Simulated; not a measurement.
# TaN: response to strain

TaN is deformed so: equal xy, yz and zx engineering shear strains of +1 %. What stress and forces result, by LAPW, PAW and all-electron datasets made for the crystal?

Program: an electronic-structure code. Level of theory: DFT LDA, scalar-relativistic. These are calculated values, not measurements.

### Step 1. Starting point

It takes space group P6/mmm (No. 191, hexagonal). The conventional cell has a = 5.185 Å, b = 5.185 Å, c = 2.908 Å, α = 90.00°, β = 90.00°, γ = 120.00°. Ta (site symmetry 6/mmm) has 6 N at 2.59 Å and 2 Ta at 2.91 Å as nearest neighbours. Around Ta (site symmetry -6m2) lie 6 N at 2.09 Å. Around N (site symmetry mmm) lie 6 Ta at 2.09 to 2.59 Å.

Coordinates:

```cif
data_structure
_symmetry_space_group_name_H-M 'P 1'
_symmetry_Int_Tables_number 1
_cell_length_a 5.1850
_cell_length_b 5.1850
_cell_length_c 2.9080
_cell_angle_alpha 90.000
_cell_angle_beta 90.000
_cell_angle_gamma 120.000
_cell_volume 67.71
loop_
_atom_site_label
_atom_site_type_symbol
_atom_site_fract_x
_atom_site_fract_y
_atom_site_fract_z
_atom_site_occupancy
Ta1 Ta 0.00000 0.00000 0.00000 1
Ta2 Ta 0.33333 0.66667 0.50000 1
Ta3 Ta 0.66667 0.33333 0.50000 1
N1 N 0.50000 0.00000 0.00000 1
N2 N 0.50000 0.50000 0.00000 1
N3 N 0.00000 0.50000 0.00000 1
```

Atoms are numbered in the order of the input: Ta1, Ta2, Ta3, N4, N5, N6.

### Step 2. After the deformation

Space group P6/mmm before, P-1 after.

### Step 3. LAPW, all electrons

Input file input.yaml:

```yaml
crystal:
  lattice:
    - [5.1849992558, 0.0259249963, 0.0259249963]
    - [-2.5700479225, 4.477378576, 0.0094892072]
    - [0.01454, 0.01454, 2.908]
  atoms:
    - { symbol: Ta, position: [0.0, 0.0, 0.0] }
    - { symbol: Ta, position: [0.3333333333, 0.6666666667, 0.5] }
    - { symbol: Ta, position: [0.6666666667, 0.3333333333, 0.5] }
    - { symbol: "N", position: [0.5, 0.0, 0.0] }
    - { symbol: "N", position: [0.5, 0.5, 0.0] }
    - { symbol: "N", position: [0.0, 0.5, 0.0] }
kpoints:
  mp_grid: { grid: [5, 5, 8] }
  band_path:
    path:
      - [0.0, 0.0, 0.0]
      - [0.0, -0.5, 0.0]
      - [0.0, 0.0, 0.5]
      - [0.0, 0.0, 0.0]
      - [-0.5, 0.0, 0.0]
      - [-0.5, 0.5, -0.5]
      - [0.0, 0.0, 0.0]
      - [-0.5, 0.0, -0.5]
      - [-0.5, 0.5, 0.0]
    npoints: 5
scf:
  occupations: { method: fermi_dirac, width: 0.03 }
hamiltonian:
  xc: lda
  pseudopotentials: { kind: all_electron, lapw: { basis_error: 0.0005 } }
output:
  forces: true
  stress: true
  eigenvalues: true
```

Started as:

```
dft run input.yaml --threads 2 --pin off --max-ram 8192MiB --backend cpu --events-out ev --progress --plain --runs-dir out
```

Standard output:

```text
LAPW: plane waves up to 10.770 Å⁻¹, error target 5.0e-4 eV per atom; small_component_spin mean_spin; N in spheres of 0.873 Å, 7 of its electrons in bands, Dirac shells []; Ta in spheres of 1.204 Å, 45 of its electrons in bands, Dirac shells []
Engine: dft
Pseudopotentials: kind: all_electron
Pseudopotential: Ta, LAPW, valence charge 45, Koelling and Harmon's equation, gaussian nucleus
Pseudopotential: N, LAPW, valence charge 7, Koelling and Harmon's equation, gaussian nucleus
Functional definition: SPW92
  exchange = slater_x
  correlation = pw_c
Crystal: 6 atoms, lattice volume = 67.700 Å³
Basis set: ecut = 441.9164097676063 eV, 1425 PW (Γ), exchange–correlation at level 2
Bands: 94, of which v1, the nominal top of the filled ones, is band 78 counted from 1 (77 counted from 0)
Symmetry: 2 space group operations
Space group: P-1 (ITA 2), of the structure as read, at distance tolerance 4.1e-5 Å
k-points: 101 of 200
Non-local potential: Ta, projectors of the file, none
Non-local potential: N, projectors of the file, none
Initial density: superposition of atomic densities (chi_scale 0.1, normalization cell, long waves kept (reshape's long-wave potential 0.03 eV rms))
Initial wavefunctions: plane waves of lowest kinetic energy (no species holds an atomic orbital)
Functional: x = slater, c = lda
iter 1 solved again at ethr=1.18e-2 eV; its pass at ethr=1.00e-1 eV (dr2=1.83e1 eV) is discarded
SCF iter   1: F=—  HF=-1277411.421647 eV  |F-HF|=—  |Δ(HF+E_count)|=         —  Δρ=1.47e-1  dr2=1.83e1  ethr=1.18e-2  ⟨swp⟩=2.0  Hψ=58469  notcnv=0
preconditioner: auto → Kerker (q_TF=auto, 3.136 Å⁻¹)  [metal: Δε(μ)=0.041 eV  Ē_g=23.294 eV  σ=0.030 eV  W_gap=0.32  n_scr=32 (ndim 8)  ℏωp=42.8 eV  f_vac=0.000  D(μ)=0.78/eV (n_scr^D=6)]
iter 2 solved again at ethr=5.69e-4 eV; its pass at ethr=1.18e-2 eV (dr2=8.88e-1 eV) is discarded
SCF iter   2: F=—  HF=-1277405.102956 eV  |F-HF|=—  |Δ(HF+E_count)|=    6.32e0  Δρ=3.52e-2  dr2=8.88e-1  ethr=5.69e-4  ⟨swp⟩=2.0  Hψ=47852  notcnv=0
SCF iter   3: F=—  HF=-1277404.903866 eV  |F-HF|=—  |Δ(HF+E_count)|=         —  Δρ=3.50e-2  dr2=1.15e0  ethr=5.69e-4  ⟨swp⟩=2.0  Hψ=29968  notcnv=0
the basis was enlarged: its passes take 1.3 MiB over the memory plan, 2 of 2 planned eigensolver slots
SCF iter   4: F=—  HF=-1277404.926102 eV  |F-HF|=—  |Δ(HF+E_count)|=   2.22e-2  Δρ=1.33e-2  dr2=1.78e-1  ethr=5.69e-4  ⟨swp⟩=2.0  Hψ=28555  notcnv=0
SCF iter   5: F=—  HF=-1277404.645287 eV  |F-HF|=—  |Δ(HF+E_count)|=   2.81e-1  Δρ=4.28e-3  dr2=6.42e-3  ethr=1.14e-4  ⟨swp⟩=2.0  Hψ=29997  notcnv=0
SCF iter   6: F=—  HF=-1277404.637224 eV  |F-HF|=—  |Δ(HF+E_count)|=   8.06e-3  Δρ=2.07e-3  dr2=5.25e-3  ethr=4.12e-6  ⟨swp⟩=2.1  Hψ=28421  notcnv=0
SCF iter   7: F=—  HF=-1277404.636247 eV  |F-HF|=—  |Δ(HF+E_count)|=   9.78e-4  Δρ=9.86e-4  dr2=8.92e-4  ethr=3.37e-6  ⟨swp⟩=2.0  Hψ=28393  notcnv=0
SCF iter   8: F=—  HF=-1277404.636100 eV  |F-HF|=—  |Δ(HF+E_count)|=   1.46e-4  Δρ=4.22e-4  dr2=9.46e-5  ethr=5.72e-7  ⟨swp⟩=2.0  Hψ=28393  notcnv=0
SCF iter   9: F=—  HF=-1277404.636029 eV  |F-HF|=—  |Δ(HF+E_count)|=   7.15e-5  Δρ=1.49e-4  dr2=1.91e-5  ethr=6.06e-8  ⟨swp⟩=2.0  Hψ=28393  notcnv=0
SCF iter  10: F=—  HF=-1277404.636023 eV  |F-HF|=—  |Δ(HF+E_count)|=   5.76e-6  Δρ=5.76e-5  dr2=2.80e-6  ethr=1.22e-8  ⟨swp⟩=2.0  Hψ=28393  notcnv=0
SCF iter  11: F=—  HF=-1277404.636022 eV  |F-HF|=—  |Δ(HF+E_count)|=   5.20e-7  Δρ=2.08e-5  dr2=3.70e-7  ethr=1.79e-9  ⟨swp⟩=2.0  Hψ=28393  notcnv=0
SCF iter  12: F=-1277404.636022 eV  HF=-1277404.636022 eV  |F-HF|=3.93e-8  |Δ(HF+E_count)|=   7.68e-8  Δρ=5.62e-6  dr2=2.62e-8  ethr=2.37e-10  ⟨swp⟩=2.6  Hψ=28459  notcnv=0
SCF 1 converged in 12 iterations: F = -1277404.636022 eV  dr2 = 2.62e-8
NSCF: frozen V_eff on 41 k-points
SCF converged after 12 iterations
Free energy (F): -1277404.636022 eV
Harris-Foulkes:  -1277404.636022 eV  (|F-HF|=3.93e-8)
Internal energy: -1277404.632085 eV  (E = F + TS)
E sigma→0 (E₀):  -1277404.634054 eV
Entropy (-TS):   -0.003937 eV (-0.656 meV/atom)
Fermi energy:    24.289576 eV
--- Per-component energies (eV) ---
  E_band       = -17454.675438
  E_kinetic    = 1425013.055891
  E_xc         = -25650.642781
  E_electrostatic = -2676767.045195  (all electrons and nuclei)
  E_smearing   = -0.003937  (= −TS)
  E_closure    = 0.000000  (closes the sum)
  E_atoms      = -1277339.245726  (free atoms, spherical and without spin; not in F)
  Σ components = -1277404.636022   (vs F -1277404.636022, Δ=0.00e0)
  Basis errors (estimates in eV, not in F): energy 2.0e-4 per atom: plane waves 1.8e-4 (1.0e-4 summed), levels above the bands 3.4e-151, relativity 1.4e-8, radial functions 1.9e-5, core shells 1.1e-10; eigenvalues (radial functions only) 1.4e-6; not estimated: angular momenta, meshes, grids; target (lapw.basis_error) 5.0e-4; muffin-tin radii N 0.873 Å, Ta 1.204 Å
--- Forces (eV/Å), atoms counted from 1 ---
  atom   1  Ta     0.00000000     0.00000000     0.00000000
  atom   2  Ta    -0.12073577    -0.00017786     0.00533343
  atom   3  Ta     0.12073577     0.00017786    -0.00533343
  atom   4  N      0.00000000     0.00000000     0.00000000
  atom   5  N      0.00000000     0.00000000     0.00000000
  atom   6  N      0.00000000     0.00000000     0.00000000
  max |Σ_I F_I| component: 0.00e0 eV/Å
--- Stress (GPa, compression-positive) ---
       -3.814639      -1.097151      -1.985379
       -1.097151      -3.716107      -1.985037
       -1.985379      -1.985037      -6.488306
  P = ⅓ Tr σ = -4.6730 GPa (-46.730 kbar)
--- Band table (eV; the first three rows and the last of 101) ---
  k-point 0: bands = ["-510.2467", "-510.2467", "-510.0613", "-371.2495", "-371.2495", "-371.2471", "-371.2471", "-371.1969", "-371.1969", "-371.0750", "-371.0740", "-370.9847", "-349.8240", "-349.8185", "-349.8126", "-193.3428", "-193.3428", "-193.3421", "-193.3421", "-193.3090", "-193.3090", "-193.3074", "-193.3074", "-193.2840", "-193.2840", "-193.1770", "-193.1760", "-193.0994", "-193.0981", "-193.0789", "-44.8903", "-44.8416", "-44.5008", "-11.8239", "-11.8152", "-11.4197", "-11.4147", "-11.2220", "-11.0825", "-11.0600", "-11.0525", "-10.3167", "3.2931", "3.3213", "3.3327", "3.3332", "3.3471", "3.3475", "3.3559", "3.3560", "3.3596", "3.3611", "3.3655", "3.3670", "3.4081", "3.4289", "3.5017", "3.5020", "3.6001", "3.6009", "3.6332", "3.6345", "3.6837", "6.0467", "9.3690", "9.4012", "13.9994", "17.0667", "17.1511", "18.0624", "18.1093", "18.7137", "21.1266", "21.2641", "21.3190", "21.7929", "22.1928", "22.9221", "23.0648", "25.0394", "25.0529", "25.4978", "26.4511", "26.4808", "27.3469", "27.4938", "27.5358", "27.9436", "27.9686", "32.2229", "32.2625", "32.4544", "33.4133", "33.5467"]
  k-point 1: bands = ["-510.2467", "-510.2467", "-510.0613", "-371.2495", "-371.2495", "-371.2471", "-371.2471", "-371.1969", "-371.1969", "-371.0750", "-371.0740", "-370.9847", "-349.8240", "-349.8185", "-349.8126", "-193.3428", "-193.3428", "-193.3421", "-193.3421", "-193.3090", "-193.3090", "-193.3074", "-193.3074", "-193.2840", "-193.2840", "-193.1770", "-193.1760", "-193.0994", "-193.0981", "-193.0789", "-44.8833", "-44.8348", "-44.4953", "-11.8008", "-11.7922", "-11.3970", "-11.3905", "-11.3678", "-11.2144", "-11.0569", "-11.0499", "-10.4161", "3.2971", "3.3216", "3.3296", "3.3296", "3.3526", "3.3532", "3.3557", "3.3568", "3.3621", "3.3637", "3.3666", "3.3682", "3.4004", "3.4208", "3.5017", "3.5022", "3.5991", "3.5999", "3.6369", "3.6382", "3.6763", "6.3979", "9.2045", "9.2325", "14.5725", "17.0725", "17.1523", "17.9557", "18.0015", "18.5547", "20.4873", "20.5381", "21.1148", "21.8662", "22.8561", "23.2729", "23.4002", "24.9833", "24.9849", "25.6700", "26.7212", "26.7370", "27.3040", "27.3220", "27.5219", "28.6386", "28.7052", "31.4829", "31.5470", "33.0591", "34.0559", "34.1840"]
  k-point 2: bands = ["-510.2467", "-510.2467", "-510.0613", "-371.2495", "-371.2495", "-371.2471", "-371.2471", "-371.1969", "-371.1969", "-371.0750", "-371.0740", "-370.9847", "-349.8240", "-349.8185", "-349.8126", "-193.3428", "-193.3428", "-193.3421", "-193.3421", "-193.3090", "-193.3090", "-193.3074", "-193.3074", "-193.2840", "-193.2840", "-193.1770", "-193.1760", "-193.0994", "-193.0981", "-193.0789", "-44.8663", "-44.8184", "-44.4819", "-11.7446", "-11.7363", "-11.7092", "-11.5220", "-11.3349", "-11.3282", "-11.0525", "-11.0469", "-10.6501", "3.3043", "3.3178", "3.3206", "3.3252", "3.3543", "3.3560", "3.3571", "3.3592", "3.3689", "3.3698", "3.3809", "3.3834", "3.3835", "3.4032", "3.5018", "3.5026", "3.5967", "3.5975", "3.6460", "3.6473", "3.6598", "7.3058", "8.8118", "8.8305", "16.0733", "16.8756", "16.9401", "17.4176", "17.8180", "17.8591", "19.7285", "19.7814", "22.0552", "22.2705", "23.5260", "23.5443", "24.0344", "24.1331", "24.5732", "26.1340", "27.2927", "27.3105", "27.7077", "27.7617", "27.9744", "29.9775", "30.0370", "30.1642", "30.2534", "33.8081", "35.1862", "35.2035"]
  k-point 100: bands = ["-510.2467", "-510.2467", "-510.0613", "-371.2495", "-371.2495", "-371.2471", "-371.2471", "-371.1969", "-371.1969", "-371.0750", "-371.0740", "-370.9847", "-349.8240", "-349.8185", "-349.8126", "-193.3428", "-193.3428", "-193.3421", "-193.3421", "-193.3090", "-193.3090", "-193.3074", "-193.3074", "-193.2840", "-193.2840", "-193.1770", "-193.1760", "-193.0994", "-193.0981", "-193.0789", "-44.8719", "-44.8459", "-44.4956", "-11.8408", "-11.7321", "-11.4373", "-11.3393", "-11.3106", "-11.2497", "-11.0968", "-11.0699", "-10.4163", "3.3130", "3.3255", "3.3312", "3.3352", "3.3451", "3.3477", "3.3504", "3.3548", "3.3556", "3.3630", "3.3656", "3.3701", "3.4068", "3.4170", "3.5004", "3.5024", "3.5994", "3.6001", "3.6365", "3.6380", "3.6763", "7.0143", "8.3895", "9.2543", "15.7253", "15.9847", "17.4205", "17.9001", "18.4913", "18.5592", "18.7842", "19.5843", "20.5339", "21.5537", "23.4528", "23.8872", "25.2231", "25.2500", "25.6535", "26.3775", "26.8210", "26.9776", "27.3173", "28.0134", "28.0954", "28.1842", "28.3265", "30.1809", "30.8511", "31.9661", "32.6438", "34.2643"]
```

Run time: 5.2 min. Hardware: 2 threads of Intel Xeon Platinum 8375C at 2.90GHz (Ice Lake), shared host; peak memory 2 GiB.

Read from it: pressure -4.67 GPa; no gap; largest force 0.121 eV/Å.

### Step 4. PAW on the default files

Edit input.yaml of step 3 so:

```diff
@@ -14,14 +14,2 @@
   mp_grid: { grid: [5, 5, 8] }
-  band_path:
-    path:
-      - [0.0, 0.0, 0.0]
-      - [0.0, -0.5, 0.0]
-      - [0.0, 0.0, 0.5]
-      - [0.0, 0.0, 0.0]
-      - [-0.5, 0.0, 0.0]
-      - [-0.5, 0.5, -0.5]
-      - [0.0, 0.0, 0.0]
-      - [-0.5, 0.0, -0.5]
-      - [-0.5, 0.5, 0.0]
-    npoints: 5
 scf:
@@ -30,3 +18,3 @@
   xc: lda
-  pseudopotentials: { kind: all_electron, lapw: { basis_error: 0.0005 } }
+  pseudopotentials: { kind: paw }
 output:
@@ -35 +23,2 @@
   eigenvalues: true
+  efg: { contact_densities: true }
```

Started as:

```
dft run input.yaml --threads 2 --pin off --max-ram 8192MiB --backend cpu --events-out ev --progress --plain --runs-dir out
```

Standard output:

```text
Ta: output.efg is read without spin–orbit coupling, which moves field gradients at and beside such atoms by some per cent and up to a factor of two; PAW files take it under magnetization.noncollinear and magnetization.spin_orbit
Engine: dft
Pseudopotentials: kind: paw
Pseudopotential: Ta, paw, valence charge 13, recommended cutoff 420 eV (normal)
Pseudopotential: N, paw, valence charge 5, recommended cutoff 420 eV (normal)
Functional definition: SPW92
  exchange = slater_x
  correlation = pw_c
Crystal: 6 atoms, lattice volume = 67.700 Å³
Basis set: ecut = 420 eV, 1289 PW (Γ)
Bands: 33, of which v1, the nominal top of the filled ones, is band 27 counted from 1 (26 counted from 0)
Symmetry: 2 space group operations
Space group: P-1 (ITA 2), of the structure as read, at distance tolerance 4.1e-5 Å
k-points: 101 of 200
Non-local potential: Ta, projectors of the file, l = 0: 3, l = 1: 2, l = 2: 2, l = 3: 1
Non-local potential: N, projectors of the file, l = 0: 2, l = 1: 2, l = 2: 1
PAW form: soft (Blöchl's): semilocal exchange-correlation on the pseudo side does not see the compensation charge
PAW frozen core: Ta, regenerated for the run's functional, and the local potential with it (the file was generated under x = pbe(κ = 0.804, μ = 0.2195149727645171), c = pbe(β = 0.06672455060314922))
PAW frozen core: N, regenerated for the run's functional, and the local potential with it (the file was generated under x = pbe(κ = 0.804, μ = 0.2195149727645171), c = pbe(β = 0.06672455060314922))
PAW one-centre angular grid: Ta, 590 points (default); XC on 64 Gauss nodes
PAW one-centre angular grid: N, 110 points (default); XC on 64 Gauss nodes
Initial density: superposition of atomic densities (neutral atoms: chi_scale 0, normalization atom), corrected by the library's trained network
Initial wavefunctions: pseudopotential atomic-orbital guess
Functional: x = slater, c = lda
SCF iter   1: F=—  HF=-30175.047834 eV  |F-HF|=—  |Δ(HF+E_count)|=         —  Δρ=1.11e-2  dr2=1.43e-1  ethr=1.77e-3  ⟨swp⟩=6.0  Hψ=13918  notcnv=0
preconditioner: auto → Kerker (q_TF=auto, 2.627 Å⁻¹)  [metal: Δε(μ)=0.009 eV  Ē_g=9.189 eV  σ=0.030 eV  W_gap=0.08  n_scr=26 (ndim 8)  ℏωp=24.7 eV  f_vac=0.000  D(μ)=1.67/eV (n_scr^D=6)]
SCF iter   2: F=—  HF=-30175.026287 eV  |F-HF|=—  |Δ(HF+E_count)|=   2.15e-2  Δρ=4.52e-3  dr2=1.21e-2  ethr=2.65e-4  ⟨swp⟩=2.0  Hψ=4607  notcnv=0  defer=84
SCF iter   3: F=—  HF=-30175.023589 eV  |F-HF|=—  |Δ(HF+E_count)|=   2.70e-3  Δρ=1.98e-3  dr2=2.60e-3  ethr=2.25e-5  ⟨swp⟩=2.1  Hψ=3792  notcnv=0  defer=105
SCF iter   4: F=—  HF=-30175.022915 eV  |F-HF|=—  |Δ(HF+E_count)|=   6.74e-4  Δρ=5.15e-4  dr2=1.53e-4  ethr=4.81e-6  ⟨swp⟩=2.0  Hψ=4483  notcnv=0  defer=105
SCF iter   5: F=—  HF=-30175.022876 eV  |F-HF|=—  |Δ(HF+E_count)|=   3.95e-5  Δρ=1.57e-4  dr2=9.57e-6  ethr=2.84e-7  ⟨swp⟩=2.0  Hψ=4682  notcnv=0  defer=105
SCF iter   6: F=—  HF=-30175.022874 eV  |F-HF|=—  |Δ(HF+E_count)|=   2.14e-6  Δρ=2.06e-5  dr2=3.21e-7  ethr=1.77e-8  ⟨swp⟩=2.9  Hψ=5575  notcnv=0  defer=105
SCF iter   7: F=-30175.022874 eV  HF=-30175.022874 eV  |F-HF|=1.25e-9  |Δ(HF+E_count)|=   3.32e-8  Δρ=2.44e-6  dr2=3.10e-9  ethr=1.85e-10  ⟨swp⟩=9.2  Hψ=13268  notcnv=0
SCF 1 converged in 7 iterations: F = -30175.022874 eV  dr2 = 3.10e-9
SCF converged after 7 iterations
Free energy (F): -30175.022874 eV
Harris-Foulkes:  -30175.022874 eV  (|F-HF|=1.25e-9)
Internal energy: -30175.018930 eV  (E = F + TS)
E sigma→0 (E₀):  -30175.020902 eV
Entropy (-TS):   -0.003944 eV (-0.657 meV/atom)
Fermi energy:    19.312596 eV
--- Per-component energies (eV) ---
  E_band       = -229.298909
  E_kinetic    = 1498.630226
  E_local      = -2082.815399  (includes V_loc(G=0)·N_el)
  E_nonlocal   = 201.784006
  E_hartree    = 706.705757
  E_xc         = -832.067825
  E_vxc        = -844.280510  (∫ρ·V_xc dr)
  E_paw        = -24802.044200  (= ΣΔE_a)
  E_vpaw       = -416.030576  (= ΣTr[D̂ρ^β])
  E_aug_tail   = 0.000836  (compensation charges beyond the density's cutoff)
  E_ewald      = -4866.229172
  E_core_change = 1.016840  (= ΣΔE_core)
  E_smearing   = -0.003944  (= −TS)
  E_closure    = 0.000000  (closes the sum)
  Σ components = -30175.022874   (vs F -30175.022874, Δ=0.00e0)
--- Forces (eV/Å), atoms counted from 1 ---
  atom   1  Ta     0.00000000     0.00000000     0.00000000
  atom   2  Ta    -0.12170502    -0.00028669     0.00539265
  atom   3  Ta     0.12170502     0.00028669    -0.00539265
  atom   4  N      0.00000000     0.00000000     0.00000000
  atom   5  N      0.00000000     0.00000000     0.00000000
  atom   6  N      0.00000000     0.00000000     0.00000000
  max |Σ_I F_I| component: 0.00e0 eV/Å
--- Stress (GPa, compression-positive) ---
       -3.807389      -1.099043      -2.000189
       -1.099043      -3.708147      -1.999893
       -2.000189      -1.999893      -6.365172
  P = ⅓ Tr σ = -4.6269 GPa (-46.269 kbar)
--- PAW observables at the nuclei: V_zz in 10²¹ V/m², potentials from the cell's mean, atoms counted from 1 ---
  atom   1  Ta V_zz =   -45.607538   η = 0.0447   by run symmetry: allowed
            electrostatic potential = -14499.388622 V   contact ρ = 8123623.936380 e/Å³
  atom   2  Ta V_zz =   -38.672527   η = 0.0508   by run symmetry: allowed
            electrostatic potential = -14499.811498 V   contact ρ = 8123676.607874 e/Å³
  atom   3  Ta V_zz =   -38.672527   η = 0.0508   by run symmetry: allowed
            electrostatic potential = -14499.811498 V   contact ρ = 8123676.607874 e/Å³
  atom   4  N  V_zz =    +3.000075   η = 0.7804   by run symmetry: allowed
            electrostatic potential = -528.730842 V   contact ρ = 1390.935498 e/Å³
  atom   5  N  V_zz =    +3.031941   η = 0.7791   by run symmetry: allowed
            electrostatic potential = -528.743845 V   contact ρ = 1390.971680 e/Å³
  atom   6  N  V_zz =    +2.963934   η = 0.7799   by run symmetry: allowed
            electrostatic potential = -528.718132 V   contact ρ = 1390.905221 e/Å³
--- Band table (eV; the first three rows and the last of 101) ---
  k-point 0: bands = ["-49.8594", "-49.8104", "-49.5050", "-16.7890", "-16.7807", "-16.3908", "-16.3861", "-16.1873", "-16.0496", "-16.0468", "-16.0415", "-15.2889", "1.0470", "4.3578", "4.3894", "9.0188", "12.0834", "12.1677", "13.0756", "13.1229", "13.7404", "16.1436", "16.2778", "16.3327", "16.8128", "17.2226", "17.9459", "18.0886", "20.0697", "20.0831", "20.5228", "21.4726", "21.5023"]
  k-point 1: bands = ["-49.8523", "-49.8036", "-49.4995", "-16.7659", "-16.7577", "-16.3676", "-16.3615", "-16.3340", "-16.1793", "-16.0467", "-16.0390", "-15.3887", "1.4013", "4.1903", "4.2175", "9.5903", "12.0886", "12.1682", "12.9705", "13.0165", "13.5781", "15.5026", "15.5534", "16.1341", "16.8867", "17.8850", "18.2955", "18.4228", "20.0101", "20.0117", "20.6949", "21.7425", "21.7583"]
  k-point 2: bands = ["-49.8352", "-49.7870", "-49.4862", "-16.7095", "-16.7016", "-16.6763", "-16.4878", "-16.3045", "-16.2981", "-16.0432", "-16.0368", "-15.6232", "2.3135", "3.7923", "3.8098", "11.0887", "11.8911", "11.9557", "12.4362", "12.8354", "12.8765", "14.7459", "14.7988", "17.0772", "17.2925", "18.5505", "18.5688", "19.0548", "19.1535", "19.6017", "21.1584", "22.3134", "22.3313"]
  k-point 100: bands = ["-49.8409", "-49.8147", "-49.4999", "-16.8068", "-16.6987", "-16.4021", "-16.3061", "-16.2771", "-16.2149", "-16.0906", "-16.0620", "-15.3888", "2.0159", "3.3831", "4.2367", "10.7380", "11.0041", "12.4385", "12.9154", "13.5051", "13.5745", "13.8044", "14.6018", "15.5487", "16.5791", "18.4775", "18.9084", "20.2490", "20.2762", "20.6787", "21.4001", "21.8436", "22.0049"]
```

Run time: 12 s. Hardware: 2 threads of Intel Xeon Platinum 8375C at 2.90GHz (Ice Lake), shared host; peak memory 0.55 GiB.

Result: pressure -4.63 GPa; no gap; largest force 0.122 eV/Å; Vzz Ta1 -45.6 (η = 0.04), Ta2 -38.7 (η = 0.05), N4 3.00 (η = 0.78), N5 3.03 (η = 0.78) (10²¹ V/m²).

[end of part 1 of 2]
